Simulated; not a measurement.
Geometry optimisation, DFT PBEsol, scalar-relativistic, plane waves, PAW.

Input:

```yaml
accuracy: low
crystal:
  lattice:
    - [6.816703, 0.0, 0.0]
    - [3.408351, 5.903438, 0.0]
    - [0.0, 0.0, 16.174361]
  atoms:
    - { symbol: Tl, position: [0.0, 0.0, 0.0618262] }
    - { symbol: Cu, position: [0.3333333, 0.3333333, 0.1478546] }
    - { symbol: Cl, position: [0.0, 0.5, 0.0618262] }
    - { symbol: Cl, position: [0.5, 0.0, 0.0618262] }
    - { symbol: Cl, position: [0.5, 0.5, 0.0618262] }
    - { symbol: Tl, position: [0.6666667, 0.6666667, 0.2338829] }
    - { symbol: Cu, position: [0.0, 0.0, 0.3199113] }
    - { symbol: Cl, position: [0.6666667, 0.1666667, 0.2338829] }
    - { symbol: Cl, position: [0.1666667, 0.6666667, 0.2338829] }
    - { symbol: Cl, position: [0.1666667, 0.1666667, 0.2338829] }
basis:
  ecutwfc: 420.0
kpoints:
  mp_grid: { grid: [2, 2, 1] }
hamiltonian:
  xc: pbesol
scf:
  occupations: { method: fermi_dirac, width: 0.02 }
  lower_state_search: "off"
relax:
  f_tol: 0.08
  max_steps: 25
  adjacent_minimum: "off"
  constraints: [{ sites: [0, 2, 3, 4] }]
```

Command:

```bash
$ dft run input.yaml --threads 1 --pin off --max-ram 3072MiB --backend cpu --events-out ev --progress --plain --runs-dir out
```

**Question.** Where does it end, and by what steps?

**Answer.** The forces met the threshold. Limits of this set-up: coarse k mesh, thin slab, slab without dipole correction, low accuracy level. After 9 steps the energy has fallen by 1.527 eV; Cu7 moved furthest, 1.37 Å. Joined: Tl1–Cu7 (4.17 → 2.80 Å).

| step | energy less start (eV) | largest force component (eV/Å) | accepted |
| --- | --- | --- | --- |
| 0 | 0.0000 | 2.101 | yes |
| 1 | -0.4875 | 1.722 | yes |
| 2 | -0.8653 | 0.643 | yes |
| 3 | -1.1314 | 0.691 | yes |
| 4 | -1.2700 | 0.575 | yes |
| 5 | -1.3902 | 0.543 | yes |
| 6 | -1.4819 | 0.364 | yes |
| 7 | -1.5255 | 0.083 | yes |
| 8 | -1.5249 | 0.154 | no |
| 9 | -1.5274 | 0.040 | yes |

```xyz
10
Lattice="6.8167 0.0000 0.0000 3.4084 5.9034 0.0000 0.0000 0.0000 16.1744" Properties=species:S:1:pos:R:3
Tl 0.000 0.000 1.000
Cu 3.408 1.968 2.215
Cl 1.704 2.952 1.000
Cl 3.408 0.000 1.000
Cl 5.113 2.952 1.000
Tl 6.817 3.936 3.273
Cu 0.000 0.000 3.800
Cl 4.969 1.067 3.892
Cl 3.408 3.770 3.892
Cl 1.847 1.067 3.892
```

The run took 41 s on 1 thread of Intel(R) Xeon(R) 6975P-C (Granite Rapids) (shared host), peak memory 0.78 GiB.
